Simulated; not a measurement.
# C: freezing in a mode, part 2 of 2

Aim: for C, freeze in mode 12 at growing amplitude.

DFT LDA, scalar-relativistic, plane waves, PAW.

## 8. x = 0.120 Å

File input.yaml:

```yaml
crystal:
  lattice:
    - [-2.4103982985, 2.4103982985, 2.4103982985]
    - [2.4103982985, -2.4103982985, 2.4103982985]
    - [2.4103982985, 2.4103982985, -2.4103982985]
  atoms:
    - { symbol: C, position: [0.3280727568, -0.014710468, 0.0203311162] }
    - { symbol: C, position: [0.6719272432, 0.6572167752, 0.6922583594] }
    - { symbol: C, position: [0.0, 0.3405988603, 0.0203311162] }
    - { symbol: C, position: [0.0, -0.014710468, 0.3107606179] }
    - { symbol: C, position: [0.0, 0.6594011397, -0.0203311162] }
    - { symbol: C, position: [0.3280727568, 0.3427832248, 0.3077416406] }
    - { symbol: C, position: [0.6719272432, 0.014710468, -0.0203311162] }
    - { symbol: C, position: [0.0, 0.014710468, 0.6892393821] }
basis:
  ecutwfc: 420
kpoints:
  mp_grid: { grid: [8, 8, 8] }
hamiltonian:
  xc: lda
scf:
  occupations: { method: gaussian, width: 0.05 }
output:
  forces: true
  stress: true
  eigenvalues: true
```

Started as:

```bash
> dft run input.yaml --threads 2 --pin off --max-ram 5120MiB --backend cpu --events-out ev --progress --plain --runs-dir out
```

The program printed (excerpt; [...] marks lines left out):

```text
[...]
SCF converged after 6 iterations
Free energy (F): -1936.528952 eV
[...]
E sigma→0 (E₀):  -1936.528952 eV
Fermi energy:    11.559974 eV
[...]
--- Forces (eV/Å), atoms counted from 1 ---
  atom   1  C     -0.25766036    -2.88844781     4.08939207
  atom   2  C     -0.25766036    -4.08939207     2.88844781
  atom   3  C     -3.25564864    -0.58608557     0.58608557
  atom   4  C      2.84183011    -0.00857765     0.00857765
  atom   5  C      3.25564864     0.58608557    -0.58608557
  atom   6  C      0.25766036     4.08939207    -2.88844781
  atom   7  C      0.25766036     2.88844781    -4.08939207
  atom   8  C     -2.84183011     0.00857765    -0.00857765
[...]
--- Stress (GPa, compression-positive) ---
       -1.500589      -1.946860       1.946860
       -1.946860       4.596906       2.109442
        1.946860       2.109442       4.596906
  P = ⅓ Tr σ = 2.5644 GPa (25.644 kbar)
--- Band table (eV; the first three rows and the last of 150) ---
  k-point 0: bands = ["-11.4909", "-4.1917", "-3.3026", "-2.9197", "-2.3168", "-2.0880", "-2.0355", "-1.3006", "2.3898", "3.7090", "3.8282", "4.1150", "4.6547", "8.7317", "9.4244", "10.0440", "13.0143", "13.5545", "13.9384", "17.4800", "17.6394", "17.8297", "18.4028"]
[...]
```

Run time: 1.7 s. Hardware: 2 threads of AMD EPYC 9R45 (Zen 5), shared host; peak memory 0.47 GiB.

## 9. Point x = -0.090 Å

File input.yaml:

```yaml
crystal:
  lattice:
    - [-2.4103982985, 2.4103982985, 2.4103982985]
    - [2.4103982985, -2.4103982985, 2.4103982985]
    - [2.4103982985, 2.4103982985, -2.4103982985]
  atoms:
    - { symbol: C, position: [0.3235198327, 0.011032851, -0.0152483371] }
    - { symbol: C, position: [0.6764801673, 0.6875130183, 0.6612318301] }
    - { symbol: C, position: [0.0, 0.3141252551, -0.0152483371] }
    - { symbol: C, position: [0.0, 0.011032851, 0.3365039369] }
    - { symbol: C, position: [0.0, 0.6858747449, 0.0152483371] }
    - { symbol: C, position: [0.3235198327, 0.3124869817, 0.3387681699] }
    - { symbol: C, position: [0.6764801673, -0.011032851, 0.0152483371] }
    - { symbol: C, position: [0.0, -0.011032851, 0.6634960631] }
basis:
  ecutwfc: 420
kpoints:
  mp_grid: { grid: [8, 8, 8] }
hamiltonian:
  xc: lda
scf:
  occupations: { method: gaussian, width: 0.05 }
output:
  forces: true
  stress: true
  eigenvalues: true
```

Started as:

```bash
> dft run input.yaml --threads 2 --pin off --max-ram 5120MiB --backend cpu --events-out ev --progress --plain --runs-dir out
```

The program printed (excerpt; [...] marks lines left out):

```text
Warning: RAYON_NUM_THREADS=2 ignored (pool sized by the plan → 2); use --threads N
[...]
[... 3 set-up lines as earlier in the session ...]
[...]
Crystal: 8 atoms, lattice volume = 56.018 Å³
Basis set: ecut = 420 eV, 1061 PW (Γ)
Bands: 24, of which v1, the nominal top of the filled ones, is band 16 counted from 1 (15 counted from 0)
[... 2 set-up lines as earlier in the session ...]
k-points: 150 of 512
[...]
SCF iter   1: F=—  HF=-1937.258128 eV  |F-HF|=—  |Δ(HF+E_count)|=         —  Δρ=1.60e-2  dr2=1.05e-1  ethr=1.77e-3  ⟨swp⟩=6.8  Hψ=17919  notcnv=0  defer=12
[...]
SCF iter   6: F=-1937.223566 eV  HF=-1937.223566 eV  |F-HF|=2.03e-9  |Δ(HF+E_count)|=   2.00e-7  Δρ=4.05e-6  dr2=4.19e-9  ethr=3.13e-10  ⟨swp⟩=7.5  Hψ=15658  notcnv=0
[...]
SCF converged after 6 iterations
Free energy (F): -1937.223566 eV
[...]
E sigma→0 (E₀):  -1937.223566 eV
Fermi energy:    11.541288 eV
[...]
--- Forces (eV/Å), atoms counted from 1 ---
  atom   1  C      0.23583094     3.42532744    -2.02430970
  atom   2  C      0.23583094     2.02430970    -3.42532744
  atom   3  C      2.77340843     0.33852474    -0.33852474
  atom   4  C     -2.25347621    -0.04084334     0.04084334
  atom   5  C     -2.77340843    -0.33852474     0.33852474
  atom   6  C     -0.23583094    -2.02430970     3.42532744
  atom   7  C     -0.23583094    -3.42532744     2.02430970
  atom   8  C      2.25347621     0.04084334    -0.04084334
[...]
--- Stress (GPa, compression-positive) ---
       -0.709368       1.045136      -1.045136
        1.045136       2.866041       0.719064
       -1.045136       0.719064       2.866041
  P = ⅓ Tr σ = 1.6742 GPa (16.742 kbar)
--- Band table (eV; the first three rows and the last of 150) ---
[... band rows left out ...]
[...]
```

It took 1.8 s on 2 threads of AMD EPYC 9R45 (Zen 5), shared host; peak memory 0.48 GiB.

## 10. At x = 0.060 Å

File input.yaml:

```yaml
crystal:
  lattice:
    - [-2.4103982985, 2.4103982985, 2.4103982985]
    - [2.4103982985, -2.4103982985, 2.4103982985]
    - [2.4103982985, 2.4103982985, -2.4103982985]
  atoms:
    - { symbol: C, position: [0.3267719213, -0.007355234, 0.0101655581] }
    - { symbol: C, position: [0.6732280787, 0.6658728446, 0.6833936368] }
    - { symbol: C, position: [0.0, 0.3330349731, 0.0101655581] }
    - { symbol: C, position: [0.0, -0.007355234, 0.3181158519] }
    - { symbol: C, position: [0.0, 0.6669650269, -0.0101655581] }
    - { symbol: C, position: [0.3267719213, 0.3341271554, 0.3166063632] }
    - { symbol: C, position: [0.6732280787, 0.007355234, -0.0101655581] }
    - { symbol: C, position: [0.0, 0.007355234, 0.6818841481] }
basis:
  ecutwfc: 420
kpoints:
  mp_grid: { grid: [8, 8, 8] }
hamiltonian:
  xc: lda
scf:
  occupations: { method: gaussian, width: 0.05 }
output:
  forces: true
  stress: true
  eigenvalues: true
```

Started as:

```bash
> dft run input.yaml --threads 2 --pin off --max-ram 5120MiB --backend cpu --events-out ev --progress --plain --runs-dir out
```

The program printed (excerpt; [...] marks lines left out):

```text
[...]
SCF converged after 6 iterations
Free energy (F): -1937.795709 eV
[...]
E sigma→0 (E₀):  -1937.795709 eV
Fermi energy:    11.355524 eV
[...]
--- Forces (eV/Å), atoms counted from 1 ---
  atom   1  C     -0.14463063    -1.68128526     1.86513714
  atom   2  C     -0.14463063    -1.86513714     1.68128526
  atom   3  C     -1.74425639    -0.28349420     0.28349420
  atom   4  C      1.47574435    -0.00489000     0.00489000
  atom   5  C      1.74425639     0.28349420    -0.28349420
  atom   6  C      0.14463063     1.86513714    -1.68128526
  atom   7  C      0.14463063     1.68128526    -1.86513714
  atom   8  C     -1.47574435     0.00489000    -0.00489000
[...]
--- Stress (GPa, compression-positive) ---
       -0.428231      -0.788023       0.788023
       -0.788023       1.196665       0.536691
        0.788023       0.536691       1.196665
  P = ⅓ Tr σ = 0.6550 GPa (6.550 kbar)
--- Band table (eV; the first three rows and the last of 150) ---
  k-point 0: bands = ["-11.4534", "-3.7003", "-3.2727", "-2.7404", "-2.5611", "-2.1759", "-2.1368", "-1.7274", "2.9658", "3.6421", "4.1181", "4.1241", "4.1988", "8.9518", "9.2793", "9.6248", "13.3691", "13.6551", "13.8596", "17.4567", "18.0522", "18.1081", "18.3306"]
[...]
```

Wall time 1.7 s (2 threads of AMD EPYC 9R45 (Zen 5), shared host); peak memory 0.48 GiB.

## 11. x = -0.030 Å

File input.yaml:

```yaml
crystal:
  lattice:
    - [-2.4103982985, 2.4103982985, 2.4103982985]
    - [2.4103982985, -2.4103982985, 2.4103982985]
    - [2.4103982985, 2.4103982985, -2.4103982985]
  atoms:
    - { symbol: C, position: [0.3248206682, 0.003677617, -0.005082779] }
    - { symbol: C, position: [0.6751793318, 0.6788569488, 0.6700965528] }
    - { symbol: C, position: [0.0, 0.3216891423, -0.005082779] }
    - { symbol: C, position: [0.0, 0.003677617, 0.3291487029] }
    - { symbol: C, position: [0.0, 0.6783108577, 0.005082779] }
    - { symbol: C, position: [0.3248206682, 0.3211430512, 0.3299034472] }
    - { symbol: C, position: [0.6751793318, -0.003677617, 0.005082779] }
    - { symbol: C, position: [0.0, -0.003677617, 0.6708512971] }
basis:
  ecutwfc: 420
kpoints:
  mp_grid: { grid: [8, 8, 8] }
hamiltonian:
  xc: lda
scf:
  occupations: { method: gaussian, width: 0.05 }
output:
  forces: true
  stress: true
  eigenvalues: true
```

Started as:

```bash
> dft run input.yaml --threads 2 --pin off --max-ram 5120MiB --backend cpu --events-out ev --progress --plain --runs-dir out
```

The program printed (excerpt; [...] marks lines left out):

```text
[...]
SCF converged after 7 iterations
Free energy (F): -1938.118594 eV
[...]
E sigma→0 (E₀):  -1938.118594 eV
Fermi energy:    11.259243 eV
[...]
--- Forces (eV/Å), atoms counted from 1 ---
  atom   1  C      0.07885664     1.02528099    -0.77871611
  atom   2  C      0.07885664     0.77871611    -1.02528099
  atom   3  C      0.91850357     0.12726537    -0.12726537
  atom   4  C     -0.75745227    -0.00406096     0.00406096
  atom   5  C     -0.91850357    -0.12726537     0.12726537
  atom   6  C     -0.07885664    -0.77871611     1.02528099
  atom   7  C     -0.07885664    -1.02528099     0.77871611
  atom   8  C      0.75745227     0.00406096    -0.00406096
[...]
--- Stress (GPa, compression-positive) ---
       -0.101652       0.330892      -0.330892
        0.330892       0.311024       0.042992
       -0.330892       0.042992       0.311024
  P = ⅓ Tr σ = 0.1735 GPa (1.735 kbar)
--- Band table (eV; the first three rows and the last of 150) ---
  k-point 0: bands = ["-11.4441", "-3.4909", "-3.1973", "-3.0013", "-2.4047", "-2.1454", "-2.1412", "-1.9765", "3.2996", "3.5429", "3.8862", "4.2005", "4.2214", "9.0603", "9.2817", "9.4174", "13.5453", "13.6468", "13.7897", "17.4403", "18.1669", "18.1812", "18.3095"]
[...]
```

Run time: 1.8 s. Hardware: 2 threads of AMD EPYC 9R45 (Zen 5), shared host; peak memory 0.47 GiB.

## 12. Point x = 0.105 Å

File input.yaml:

```yaml
crystal:
  lattice:
    - [-2.4103982985, 2.4103982985, 2.4103982985]
    - [2.4103982985, -2.4103982985, 2.4103982985]
    - [2.4103982985, 2.4103982985, -2.4103982985]
  atoms:
    - { symbol: C, position: [0.3277475479, -0.0128716595, 0.0177897267] }
    - { symbol: C, position: [0.6722524521, 0.6593807925, 0.6900421787] }
    - { symbol: C, position: [0.0, 0.3387078885, 0.0177897267] }
    - { symbol: C, position: [0.0, -0.0128716595, 0.3125994264] }
    - { symbol: C, position: [0.0, 0.6612921115, -0.0177897267] }
    - { symbol: C, position: [0.3277475479, 0.3406192075, 0.3099578213] }
    - { symbol: C, position: [0.6722524521, 0.0128716595, -0.0177897267] }
    - { symbol: C, position: [0.0, 0.0128716595, 0.6874005736] }
basis:
  ecutwfc: 420
kpoints:
  mp_grid: { grid: [8, 8, 8] }
hamiltonian:
  xc: lda
scf:
  occupations: { method: gaussian, width: 0.05 }
output:
  forces: true
  stress: true
  eigenvalues: true
```

Started as:

```bash
> dft run input.yaml --threads 2 --pin off --max-ram 5120MiB --backend cpu --events-out ev --progress --plain --runs-dir out
```

The program printed (excerpt; [...] marks lines left out):

```text
Warning: RAYON_NUM_THREADS=2 ignored (pool sized by the plan → 2); use --threads N
[...]
[... 3 set-up lines as earlier in the session ...]
[...]
Crystal: 8 atoms, lattice volume = 56.018 Å³
Basis set: ecut = 420 eV, 1061 PW (Γ)
Bands: 24, of which v1, the nominal top of the filled ones, is band 16 counted from 1 (15 counted from 0)
[... 2 set-up lines as earlier in the session ...]
k-points: 150 of 512
[...]
SCF iter   1: F=—  HF=-1936.960807 eV  |F-HF|=—  |Δ(HF+E_count)|=         —  Δρ=1.66e-2  dr2=1.27e-1  ethr=1.77e-3  ⟨swp⟩=6.8  Hψ=17859  notcnv=0  defer=14
[...]
SCF iter   6: F=-1936.920342 eV  HF=-1936.920342 eV  |F-HF|=1.23e-9  |Δ(HF+E_count)|=   2.47e-7  Δρ=4.03e-6  dr2=4.57e-9  ethr=3.13e-10  ⟨swp⟩=7.7  Hψ=15472  notcnv=0
[...]
SCF converged after 6 iterations
Free energy (F): -1936.920342 eV
[...]
E sigma→0 (E₀):  -1936.920342 eV
Fermi energy:    11.514481 eV
[...]
--- Forces (eV/Å), atoms counted from 1 ---
  atom   1  C     -0.23349139    -2.62866724     3.50627451
  atom   2  C     -0.23349139    -3.50627451     2.62866724
  atom   3  C     -2.90665755    -0.51033338     0.51033338
  atom   4  C      2.51437232    -0.00833923     0.00833923
  atom   5  C      2.90665755     0.51033338    -0.51033338
  atom   6  C      0.23349139     3.50627451    -2.62866724
  atom   7  C      0.23349139     2.62866724    -3.50627451
  atom   8  C     -2.51437232     0.00833923    -0.00833923
[...]
--- Stress (GPa, compression-positive) ---
       -1.203719      -1.609231       1.609231
       -1.609231       3.559285       1.601562
        1.609231       1.601562       3.559285
  P = ⅓ Tr σ = 1.9716 GPa (19.716 kbar)
--- Band table (eV; the first three rows and the last of 150) ---
[... band rows left out ...]
[...]
```

It took 1.6 s on 2 threads of AMD EPYC 9R45 (Zen 5), shared host; peak memory 0.48 GiB.

## 13. The scan collected

Collected from the runs (energy zero: the undisturbed cell):

| x (Å) | ΔE (meV/cell) | force along the mode (eV/Å) | pressure (GPa) | gap on the mesh (eV) |
| --- | --- | --- | --- | --- |
| -0.120 | 1791.8 | 29.931 | 3.1 | 0.95 |
| -0.090 | 1005.8 | 22.449 | 1.7 | 1.49 |
| -0.060 | 445.4 | 14.911 | 0.7 | 2.02 |
| -0.030 | 110.8 | 7.407 | 0.2 | 2.54 |
| 0.000 | 0.0 | 0.000 | 0.0 | 3.04 |
| 0.030 | 109.3 | -7.260 | 0.2 | 2.57 |
| 0.060 | 433.7 | -14.329 | 0.7 | 2.10 |
| 0.090 | 966.7 | -21.162 | 1.5 | 1.62 |
| 0.105 | 1309.0 | -24.472 | 2.0 | 1.38 |
| 0.120 | 1700.4 | -27.699 | 2.6 | 1.13 |

## 14. Results

The summary covers parts 1 to 2.

| quantity | value |
| --- | --- |
| harmonic wavenumber of the mode | 981 cm⁻¹ |
| the same from the force at an amplitude of 0.030 Å | 980 cm⁻¹ |

**Reading.** The force at the smallest amplitude gives 980 cm⁻¹ against 981 cm⁻¹ from the phonon run, so the curve is close to a parabola there. No sampled point lies below the undisturbed cell. The gap on the mesh stays between 0.95 and 3.04 eV.
